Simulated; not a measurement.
**C₁₀H₁₈O₂: single points with varied inputs**

How do the results and run time of C₁₀H₁₈O₂ respond when the settings are drawn wide?

Program: an electronic-structure code, Gaussian basis. Level of theory: the settings change from run to run. These are calculated values, not measurements.

## (1) The geometry

The structure was relaxed beforehand with PBE0-D4 in a triple-zeta def2 set.

SMILES `CC(C)C(=O)CC(=O)C(C)(C)C`, 30 atoms, charge 0, spin multiplicity 1.

Atoms are counted from 1 here; the program's logs count them from 0.

Bond lengths: C1–C2 1.531 Å, C1–H13 1.092 Å, C1–H14 1.093 Å, C1–H15 1.092 Å, C2–C3 1.517 Å, C2–C4 1.512 Å, C2–H16 1.095 Å, C3–H17 1.092 Å, C3–H18 1.091 Å, C3–H19 1.092 Å, C4–O5 1.205 Å, C4–C6 1.523 Å, C6–C7 1.525 Å, C6–H20 1.092 Å, C6–H21 1.087 Å, C7–O8 1.206 Å, C7–C9 1.524 Å, C9–C10 1.522 Å and more. Angles: C2–C1–H13 112.3°, C2–C1–H14 110.6°, C2–C1–H15 109.8°, H13–C1–H14 108.2°, H13–C1–H15 107.6°, H14–C1–H15 108.1°, C1–C2–C3 111.5°, C1–C2–C4 108.3°, C1–C2–H16 108.2°, C3–C2–C4 111.5°, C3–C2–H16 110.3°, C4–C2–H16 106.9°, C2–C3–H17 110.2°, C2–C3–H18 110.8°, C2–C3–H19 111.3°, H17–C3–H18 108.6°, H17–C3–H19 108.2°, H18–C3–H19 107.7° and more.

## (2) B97M-V/x2c-TZVPPall

This run has density fitting with cc-pVTZ-jkfit, the search for lower states set to full.

in.yaml reads:

```yaml
crystal:
  periodic: [false, false, false]
  atoms:
    - {symbol: C, position_ang: [1.041532, 3.158862, 1.337582]}
    - {symbol: C, position_ang: [-0.054729, 2.091129, 1.289936]}
    - {symbol: C, position_ang: [-1.401793, 2.658933, 1.695990]}
    - {symbol: C, position_ang: [-0.095554, 1.514273, -0.106823]}
    - {symbol: O, position_ang: [-0.882385, 1.877679, -0.944310]}
    - {symbol: C, position_ang: [0.931161, 0.436367, -0.430658]}
    - {symbol: C, position_ang: [0.502635, -0.894624, 0.178163]}
    - {symbol: O, position_ang: [0.574492, -1.053945, 1.371558]}
    - {symbol: C, position_ang: [-0.015285, -1.979321, -0.759025]}
    - {symbol: C, position_ang: [-0.442741, -3.190033, 0.057490]}
    - {symbol: C, position_ang: [1.111335, -2.377222, -1.718317]}
    - {symbol: C, position_ang: [-1.204799, -1.431963, -1.551742]}
    - {symbol: H, position_ang: [2.020344, 2.761883, 1.058858]}
    - {symbol: H, position_ang: [0.802663, 3.984462, 0.662462]}
    - {symbol: H, position_ang: [1.123266, 3.560482, 2.349566]}
    - {symbol: H, position_ang: [0.233009, 1.275801, 1.962302]}
    - {symbol: H, position_ang: [-1.347669, 3.075645, 2.704089]}
    - {symbol: H, position_ang: [-1.711559, 3.448703, 1.009465]}
    - {symbol: H, position_ang: [-2.175762, 1.889064, 1.685942]}
    - {symbol: H, position_ang: [1.887931, 0.691907, 0.029478]}
    - {symbol: H, position_ang: [1.037831, 0.384952, -1.511413]}
    - {symbol: H, position_ang: [-1.230702, -2.929125, 0.765537]}
    - {symbol: H, position_ang: [-0.819805, -3.969084, -0.609433]}
    - {symbol: H, position_ang: [0.391734, -3.596985, 0.630553]}
    - {symbol: H, position_ang: [0.763193, -3.187642, -2.363384]}
    - {symbol: H, position_ang: [1.419239, -1.552608, -2.363833]}
    - {symbol: H, position_ang: [1.988606, -2.735518, -1.173827]}
    - {symbol: H, position_ang: [-2.033957, -1.172481, -0.889461]}
    - {symbol: H, position_ang: [-1.556288, -2.198990, -2.246490]}
    - {symbol: H, position_ang: [-0.951844, -0.541305, -2.128958]}
basis:
  gaussian: {orbitals: x2c-TZVPPall, fitting: {mean_field: cc-pVTZ-jkfit}}
hamiltonian: {xc: {name: B97M-V}}
scf: {lower_state_search: full}
output: {forces: true}
```

Started as:

```
$ dft run in.yaml --threads 11 --pin off --events-out ev --progress --plain --max-ram 120832MiB --backend cuda --devices 0, --max-vram 75GiB
```

The log of the run, shortened:

```text
Functional definition: B97M-V
  name "B97M-V"
  cite "Mardirossian & Head-Gordon, J. Chem. Phys. 142, 074111 (2015) doi:10.1063/1.4907719"
  cite "Becke, J. Chem. Phys. 107, 8554 (1997) doi:10.1063/1.475007"
  cite "Vydrov & Van Voorhis, J. Chem. Phys. 133, 244103 (2010) doi:10.1063/1.3521275"
  # Of w^i u^j: cxij and so on, Table III.
[...]
  gx(w, u) = cx00 + cx01*u + cx02*u^2 + (cx10 + cx11*u)*w
  gss(w, u) = css00 + css02*u^2 + css10*w + (css32*w^3 + css42*w^4)*u^2
  gos(w, u) = cos00 + cos01*u + cos03*u^3 + cos10*w + cos32*w^3*u^2
[...]
      + integral(e_c_pw_mod_opposite_spin*gos(b97_w_opposite, b97_u_opposite)) + vv10(b, c)
1488 factors; integrals over basis functions are off by at most 7.0e-1 eV
[...]
mean field -14770.41169337 eV, -542.8026179868 hartree, gradient 3.1e-5 eV, S^2 0.000000; 0 other end points of the search recorded, 0 dependent functions left out
[...]
reference -14770.41178287 eV, -542.8026212757 hartree; 47, 47 occupied and 577, 577 virtual orbitals, 1488 factors
Total energy: -14770.41178287 eV, -542.8026212757 hartree
Relativity: scalar
Atom 0 at     1.041532     3.158862     1.337582 Å, force     0.067634     0.071476     0.026393 eV/Å
Atom 1 at    -0.054729     2.091129     1.289936 Å, force     0.023196    -0.139984     0.034910 eV/Å
Atom 2 at    -1.401793     2.658933     1.695990 Å, force    -0.068828     0.047777     0.021754 eV/Å
[...]
Atom 14 at     1.123266     3.560482     2.349566 Å, force    -0.012854    -0.065853    -0.195843 eV/Å
Atom 15 at     0.233009     1.275801     1.962302 Å, force    -0.035831     0.146385    -0.103768 eV/Å
Atom 16 at    -1.347669     3.075645     2.704089 Å, force    -0.016930    -0.075421    -0.193834 eV/Å
Atom 17 at    -1.711559     3.448703     1.009465 Å, force     0.057449    -0.144597     0.128433 eV/Å
Atom 18 at    -2.175762     1.889064     1.685942 Å, force     0.139034     0.152985    -0.001151 eV/Å
Atom 19 at     1.887931     0.691907     0.029478 Å, force    -0.163593    -0.045134    -0.070185 eV/Å
Atom 20 at     1.037831     0.384952    -1.511413 Å, force    -0.015784     0.023600     0.194095 eV/Å
Atom 21 at    -1.230702    -2.929125     0.765537 Å, force     0.147244    -0.050689    -0.130554 eV/Å
Atom 22 at    -0.819805    -3.969084    -0.609433 Å, force     0.069087     0.141502     0.120269 eV/Å
Atom 23 at     0.391734    -3.596985     0.630553 Å, force    -0.157920     0.073658    -0.106596 eV/Å
Atom 24 at     0.763193    -3.187642    -2.363384 Å, force     0.063792     0.138329     0.113456 eV/Å
Atom 25 at     1.419239    -1.552608    -2.363833 Å, force    -0.056290    -0.160450     0.118157 eV/Å
Atom 26 at     1.988606    -2.735518    -1.173827 Å, force    -0.157789     0.062273    -0.101165 eV/Å
Atom 27 at    -2.033957    -1.172481    -0.889461 Å, force     0.142693    -0.046417    -0.114927 eV/Å
Atom 28 at    -1.556288    -2.198990    -2.246490 Å, force     0.055401     0.134179     0.120705 eV/Å
Atom 29 at    -0.951844    -0.541305    -2.128958 Å, force    -0.044893    -0.163818     0.102998 eV/Å
Dipole moment:     0.287787    -0.112727    -0.121090 e Å
```

Wall time 3.4 s (1 × H100 with 11 threads of AMD EPYC 7R13, shared host); peak host memory 1.2 GiB.

Largest force 0.209 eV/Å, dipole 1.59 D.

## (3) B97/def2-mTZVPP

This run has atoms shaken by 0.08 Å, a grid of angular degree 47.

in.yaml reads:

```yaml
crystal:
  periodic: [false, false, false]
  atoms:
    - {symbol: C, position_ang: [0.919945, 3.165350, 1.405390]}
    - {symbol: C, position_ang: [-0.109356, 2.129183, 1.323230]}
    - {symbol: C, position_ang: [-1.360383, 2.650351, 1.735959]}
    - {symbol: C, position_ang: [-0.242625, 1.518574, -0.122015]}
    - {symbol: O, position_ang: [-0.812302, 1.924722, -0.951721]}
    - {symbol: C, position_ang: [1.100194, 0.574175, -0.444129]}
    - {symbol: C, position_ang: [0.423792, -0.877532, 0.106469]}
    - {symbol: O, position_ang: [0.609147, -1.035072, 1.265670]}
    - {symbol: C, position_ang: [-0.092204, -1.967995, -0.715780]}
    - {symbol: C, position_ang: [-0.454298, -3.270654, 0.020893]}
    - {symbol: C, position_ang: [1.223942, -2.451463, -1.682748]}
    - {symbol: C, position_ang: [-1.279000, -1.359080, -1.678053]}
    - {symbol: H, position_ang: [2.177979, 2.677219, 1.039929]}
    - {symbol: H, position_ang: [0.792430, 3.923776, 0.558290]}
    - {symbol: H, position_ang: [1.020893, 3.556492, 2.229986]}
    - {symbol: H, position_ang: [0.249883, 1.318484, 1.881417]}
    - {symbol: H, position_ang: [-1.214695, 3.044853, 2.669415]}
    - {symbol: H, position_ang: [-1.778443, 3.450100, 0.877778]}
    - {symbol: H, position_ang: [-2.178664, 1.856491, 1.654398]}
    - {symbol: H, position_ang: [1.729475, 0.722011, 0.149795]}
    - {symbol: H, position_ang: [1.249730, 0.250222, -1.513965]}
    - {symbol: H, position_ang: [-1.139099, -2.796910, 0.723980]}
    - {symbol: H, position_ang: [-0.913611, -4.023325, -0.635561]}
    - {symbol: H, position_ang: [0.329375, -3.561687, 0.789131]}
    - {symbol: H, position_ang: [0.766535, -3.107961, -2.346798]}
    - {symbol: H, position_ang: [1.336488, -1.478526, -2.501443]}
    - {symbol: H, position_ang: [1.974066, -2.806494, -1.146655]}
    - {symbol: H, position_ang: [-1.993500, -1.186706, -0.806780]}
    - {symbol: H, position_ang: [-1.602427, -2.198890, -2.219569]}
    - {symbol: H, position_ang: [-0.961415, -0.500371, -2.135027]}
basis:
  gaussian: {orbitals: def2-mTZVPP, final_grid: {core_spheres: 20, valence_spheres: 16, degree: 47}}
hamiltonian: {xc: {name: B97}}
output: {forces: true}
```

The command is unchanged.

The log of the run, shortened:

```text
Functional definition: B97
  name "B97"
  cite "Becke, J. Chem. Phys. 107, 8554 (1997) doi:10.1063/1.475007"
[...]
      + integral(e_c_pw_opposite_spin*poly(b97_u_opposite, cos0, cos1, cos2))
3046 factors; integrals over basis functions are off by at most 1.2e-3 eV
[...]
mean field -14750.21299115 eV, -542.0603293711 hartree, gradient 6.6e-5 eV, S^2 0.000000; 0 other end points of the search recorded, 0 dependent functions left out
[...]
reference -14750.21302467 eV, -542.0603306032 hartree; 47, 47 occupied and 281, 281 virtual orbitals, 3046 factors
Total energy: -14750.21302467 eV, -542.0603306032 hartree
Atom 0 at     0.919945     3.165350     1.405390 Å, force     4.292883    -3.344406   -12.143705 eV/Å
Atom 1 at    -0.109356     2.129183     1.323230 Å, force     0.889491    -2.175868    -2.314278 eV/Å
[...]
Atom 20 at     1.249730     0.250222    -1.513965 Å, force     0.386182     1.645332     1.014622 eV/Å
Atom 21 at    -1.139099    -2.796910     0.723980 Å, force    -1.182339    -0.990574     0.340454 eV/Å
Atom 22 at    -0.913611    -4.023325    -0.635561 Å, force     0.358589     0.094816     0.467879 eV/Å
Atom 23 at     0.329375    -3.561687     0.789131 Å, force    -0.432696    -0.248284    -1.566453 eV/Å
Atom 24 at     0.766535    -3.107961    -2.346798 Å, force    -0.527964    -1.919905    -0.948480 eV/Å
Atom 25 at     1.336488    -1.478526    -2.501443 Å, force     0.812029    -2.631155     2.511634 eV/Å
Atom 26 at     1.974066    -2.806494    -1.146655 Å, force     3.774409    -1.235327     2.168939 eV/Å
Atom 27 at    -1.993500    -1.186706    -0.806780 Å, force     0.007475     0.349252    -1.665413 eV/Å
Atom 28 at    -1.602427    -2.198890    -2.219569 Å, force    -0.698273    -0.636882    -1.397951 eV/Å
Atom 29 at    -0.961415    -0.500371    -2.135027 Å, force     0.459776     2.040444    -1.511398 eV/Å
Dipole moment:     0.029314    -0.177867    -0.130139 e Å
```

It took 2 s on 1 × H100 with 11 threads of AMD EPYC 7R13, shared host; peak host memory 1.1 GiB.

Largest force 17.539 eV/Å, dipole 1.07 D.

## (4) wB97X-V/pcseg-2

Options: a grid of angular degree 47.

in.yaml reads:

```yaml
crystal:
  periodic: [false, false, false]
  atoms:
    - {symbol: C, position_ang: [1.041532, 3.158862, 1.337582]}
    - {symbol: C, position_ang: [-0.054729, 2.091129, 1.289936]}
    - {symbol: C, position_ang: [-1.401793, 2.658933, 1.695990]}
    - {symbol: C, position_ang: [-0.095554, 1.514273, -0.106823]}
    - {symbol: O, position_ang: [-0.882385, 1.877679, -0.944310]}
    - {symbol: C, position_ang: [0.931161, 0.436367, -0.430658]}
    - {symbol: C, position_ang: [0.502635, -0.894624, 0.178163]}
    - {symbol: O, position_ang: [0.574492, -1.053945, 1.371558]}
    - {symbol: C, position_ang: [-0.015285, -1.979321, -0.759025]}
    - {symbol: C, position_ang: [-0.442741, -3.190033, 0.057490]}
    - {symbol: C, position_ang: [1.111335, -2.377222, -1.718317]}
    - {symbol: C, position_ang: [-1.204799, -1.431963, -1.551742]}
    - {symbol: H, position_ang: [2.020344, 2.761883, 1.058858]}
    - {symbol: H, position_ang: [0.802663, 3.984462, 0.662462]}
    - {symbol: H, position_ang: [1.123266, 3.560482, 2.349566]}
    - {symbol: H, position_ang: [0.233009, 1.275801, 1.962302]}
    - {symbol: H, position_ang: [-1.347669, 3.075645, 2.704089]}
    - {symbol: H, position_ang: [-1.711559, 3.448703, 1.009465]}
    - {symbol: H, position_ang: [-2.175762, 1.889064, 1.685942]}
    - {symbol: H, position_ang: [1.887931, 0.691907, 0.029478]}
    - {symbol: H, position_ang: [1.037831, 0.384952, -1.511413]}
    - {symbol: H, position_ang: [-1.230702, -2.929125, 0.765537]}
    - {symbol: H, position_ang: [-0.819805, -3.969084, -0.609433]}
    - {symbol: H, position_ang: [0.391734, -3.596985, 0.630553]}
    - {symbol: H, position_ang: [0.763193, -3.187642, -2.363384]}
    - {symbol: H, position_ang: [1.419239, -1.552608, -2.363833]}
    - {symbol: H, position_ang: [1.988606, -2.735518, -1.173827]}
    - {symbol: H, position_ang: [-2.033957, -1.172481, -0.889461]}
    - {symbol: H, position_ang: [-1.556288, -2.198990, -2.246490]}
    - {symbol: H, position_ang: [-0.951844, -0.541305, -2.128958]}
basis:
  gaussian: {orbitals: pcseg-2, final_grid: {core_spheres: 20, valence_spheres: 16, degree: 47}}
hamiltonian: {xc: {name: wB97X-V}}
```

The command is unchanged.

The log of the run, shortened:

```text
Functional definition: wB97X-V
  name "wB97X-V"
  cite "Mardirossian & Head-Gordon, Phys. Chem. Chem. Phys. 16, 9904 (2014) doi:10.1039/C3CP54374A"
  cite "Becke, J. Chem. Phys. 107, 8554 (1997) doi:10.1063/1.475007"
  cite "Vydrov & Van Voorhis, J. Chem. Phys. 133, 244103 (2010) doi:10.1063/1.3521275"
[...]
      + integral(e_c_pw_opposite_spin*poly(b97_u_opposite, cos0, cos1)) + vv10(b, c)
2844 factors; their error is unknown
824 factors; integrals over basis functions are off by at most 5.0e-6 eV
[...]
mean field -14759.81209324 eV, -542.4130898665 hartree, gradient 4.1e-5 eV, S^2 0.000000; 0 other end points of the search recorded, 0 dependent functions left out
reference -14759.81208950 eV, -542.4130897290 hartree; 47, 47 occupied and 565, 565 virtual orbitals, 2844 factors
Total energy: -14759.81208950 eV, -542.4130897290 hartree
```

Wall time 2.6 s (1 × H100 with 11 threads of AMD EPYC 7R13, shared host); peak host memory 1.3 GiB.

## (5) PBE-QIDH/pcseg-2

Set apart from the defaults: high accuracy.

Edit in.yaml of step 4 so:

```diff
@@ -34,3 +34,5 @@
 basis:
-  gaussian: {orbitals: pcseg-2, final_grid: {core_spheres: 20, valence_spheres: 16, degree: 47}}
-hamiltonian: {xc: {name: wB97X-V}}
+  gaussian: {orbitals: pcseg-2}
+hamiltonian: {xc: {name: PBE-QIDH}}
+accuracy: high
+output: {forces: true}
```

Same command.

The log of the run, shortened:

```text
Functional definition: PBE-QIDH
  name "PBE-QIDH"
  cite "Brémond, Sancho-García, Pérez-Jiménez & Adamo, J. Chem. Phys. 141, 031101 (2014) doi:10.1063/1.4890314"
  cite "Perdew, Burke & Ernzerhof, Phys. Rev. Lett. 77, 3865 (1996) doi:10.1103/PhysRevLett.77.3865"
[...]
11686 factors; integrals over basis functions are off by at most 7.0e-8 eV
[...]
mean field -14721.89114255 eV, -541.0195206326 hartree, gradient 5.5e-8 eV, S^2 0.000000; 0 other end points of the search recorded, 0 dependent functions left out
12 core orbitals not correlated: weight in the atoms' cores, before any rotation towards them, 1.000 or more for the frozen orbitals, at most 0.000 for the correlated occupied ones
reference -14721.89114485 eV, -541.0195207170 hartree; 35, 35 occupied and 565, 565 virtual orbitals, 11686 factors
second order -65.83759092 eV of doubles, -0.00000000 eV of singles
[...]
Atom 20 at     1.037831     0.384952    -1.511413 Å, force    -0.022840     0.006174     0.191763 eV/Å
Atom 21 at    -1.230702    -2.929125     0.765537 Å, force     0.142030    -0.037423    -0.133376 eV/Å
Atom 22 at    -0.819805    -3.969084    -0.609433 Å, force     0.070966     0.151693     0.106328 eV/Å
Atom 23 at     0.391734    -3.596985     0.630553 Å, force    -0.143958     0.081720    -0.110265 eV/Å
Atom 24 at     0.763193    -3.187642    -2.363384 Å, force     0.050890     0.145019     0.123560 eV/Å
Atom 25 at     1.419239    -1.552608    -2.363833 Å, force    -0.063313    -0.142472     0.119438 eV/Å
Atom 26 at     1.988606    -2.735518    -1.173827 Å, force    -0.161295     0.064196    -0.085376 eV/Å
Atom 27 at    -2.033957    -1.172481    -0.889461 Å, force     0.149170    -0.050943    -0.105463 eV/Å
Atom 28 at    -1.556288    -2.198990    -2.246490 Å, force     0.071313     0.129482     0.129965 eV/Å
Atom 29 at    -0.951844    -0.541305    -2.128958 Å, force    -0.028362    -0.155120     0.102734 eV/Å
Dipole moment:     0.301027    -0.121090    -0.129675 e Å
```

Run time: 21 s. Hardware: 1 × H100 with 11 threads of AMD EPYC 7R13, shared host; peak host memory 17 GiB.

Largest force 0.217 eV/Å, dipole 1.68 D.

## (6) SPW92/def2-TZVPP

This run has unrestricted orbitals, atoms shaken by 0.03 Å.

in.yaml reads:

```yaml
crystal:
  periodic: [false, false, false]
  atoms:
    - {symbol: C, position_ang: [1.048476, 3.112013, 1.347535]}
    - {symbol: C, position_ang: [-0.042060, 2.060086, 1.271639]}
    - {symbol: C, position_ang: [-1.397198, 2.690857, 1.675171]}
    - {symbol: C, position_ang: [-0.075171, 1.495711, -0.076860]}
    - {symbol: O, position_ang: [-0.932010, 1.892890, -0.940985]}
    - {symbol: C, position_ang: [0.949599, 0.484241, -0.446057]}
    - {symbol: C, position_ang: [0.505553, -0.879812, 0.169612]}
    - {symbol: O, position_ang: [0.575056, -1.053104, 1.384494]}
    - {symbol: C, position_ang: [-0.077400, -1.965646, -0.724479]}
    - {symbol: C, position_ang: [-0.443442, -3.197103, -0.008599]}
    - {symbol: C, position_ang: [1.102319, -2.368808, -1.738237]}
    - {symbol: C, position_ang: [-1.160452, -1.458510, -1.514923]}
    - {symbol: H, position_ang: [1.979008, 2.735319, 0.983674]}
    - {symbol: H, position_ang: [0.834639, 3.952103, 0.684865]}
    - {symbol: H, position_ang: [1.160077, 3.545510, 2.323469]}
    - {symbol: H, position_ang: [0.275145, 1.272244, 1.991844]}
    - {symbol: H, position_ang: [-1.377708, 3.109596, 2.681757]}
    - {symbol: H, position_ang: [-1.690463, 3.455689, 1.000637]}
    - {symbol: H, position_ang: [-2.151664, 1.898361, 1.686102]}
    - {symbol: H, position_ang: [1.892782, 0.678746, 0.026987]}
    - {symbol: H, position_ang: [1.006188, 0.390391, -1.513158]}
    - {symbol: H, position_ang: [-1.212056, -2.964995, 0.716557]}
    - {symbol: H, position_ang: [-0.801961, -3.985852, -0.639969]}
    - {symbol: H, position_ang: [0.423236, -3.625728, 0.624895]}
    - {symbol: H, position_ang: [0.743441, -3.195176, -2.375437]}
    - {symbol: H, position_ang: [1.373263, -1.582706, -2.350856]}
    - {symbol: H, position_ang: [2.008482, -2.760336, -1.207623]}
    - {symbol: H, position_ang: [-1.996351, -1.181274, -0.881875]}
    - {symbol: H, position_ang: [-1.575361, -2.200909, -2.210591]}
    - {symbol: H, position_ang: [-0.993883, -0.517629, -2.099507]}
basis:
  gaussian: {orbitals: def2-TZVPP}
magnetization: {spin_polarized: true, initial_magnetization: 0}
hamiltonian: {xc: {name: SPW92}}
output: {forces: true}
```

Launched as before.

The log of the run, shortened:

```text
Functional definition: SPW92
  name "SPW92"
  cite "Dirac, Proc. Camb. Phil. Soc. 26, 376 (1930) doi:10.1017/S0305004100016108"
  cite "Slater, Phys. Rev. 81, 385 (1951) doi:10.1103/PhysRev.81.385"
  cite "Perdew & Wang, Phys. Rev. B 45, 13244 (1992) doi:10.1103/PhysRevB.45.13244"
[...]
3164 factors; their error is unknown
[...]
mean field -14634.02599498 eV, -537.7905360164 hartree, gradient 6.0e-5 eV, S^2 0.000000; 0 other end points of the search recorded, 0 dependent functions left out
[...]
reference -14634.02605475 eV, -537.7905382130 hartree; 47, 47 occupied and 577, 577 virtual orbitals, 3164 factors
Total energy: -14634.02605475 eV, -537.7905382130 hartree
Atom 0 at     1.048476     3.112013     1.347535 Å, force    -0.623810     0.227462    -0.902787 eV/Å
Atom 1 at    -0.042060     2.060086     1.271639 Å, force    -0.680453     0.963286     1.423501 eV/Å
[...]
Atom 20 at     1.006188     0.390391    -1.513158 Å, force     0.173474     0.092346    -0.867753 eV/Å
Atom 21 at    -1.212056    -2.964995     0.716557 Å, force    -0.597548     0.013951     0.508300 eV/Å
Atom 22 at    -0.801961    -3.985852    -0.639969 Å, force    -0.274134    -0.512130    -0.794733 eV/Å
Atom 23 at     0.423236    -3.625728     0.624895 Å, force    -0.959808     0.618745    -0.882820 eV/Å
Atom 24 at     0.743441    -3.195176    -2.375437 Å, force    -0.153883     0.077636     0.064746 eV/Å
Atom 25 at     1.373263    -1.582706    -2.350856 Å, force     0.677843     2.015102    -1.498614 eV/Å
Atom 26 at     2.008482    -2.760336    -1.207623 Å, force    -0.498045     0.298635    -0.114413 eV/Å
Atom 27 at    -1.996351    -1.181274    -0.881875 Å, force    -0.610231     0.106504     0.498268 eV/Å
Atom 28 at    -1.575361    -2.200909    -2.210591 Å, force     0.183467    -0.206538    -0.134486 eV/Å
Atom 29 at    -0.993883    -0.517629    -2.099507 Å, force     0.346936    -0.439433     0.232526 eV/Å
Dipole moment:     0.329042    -0.170728    -0.097008 e Å
```

It took 2.9 s on 1 × H100 with 11 threads of AMD EPYC 7R13, shared host; peak host memory 1.3 GiB.

Largest force 4.359 eV/Å, dipole 1.84 D, ⟨S²⟩ 0.000.

[end of part 1 of 2]
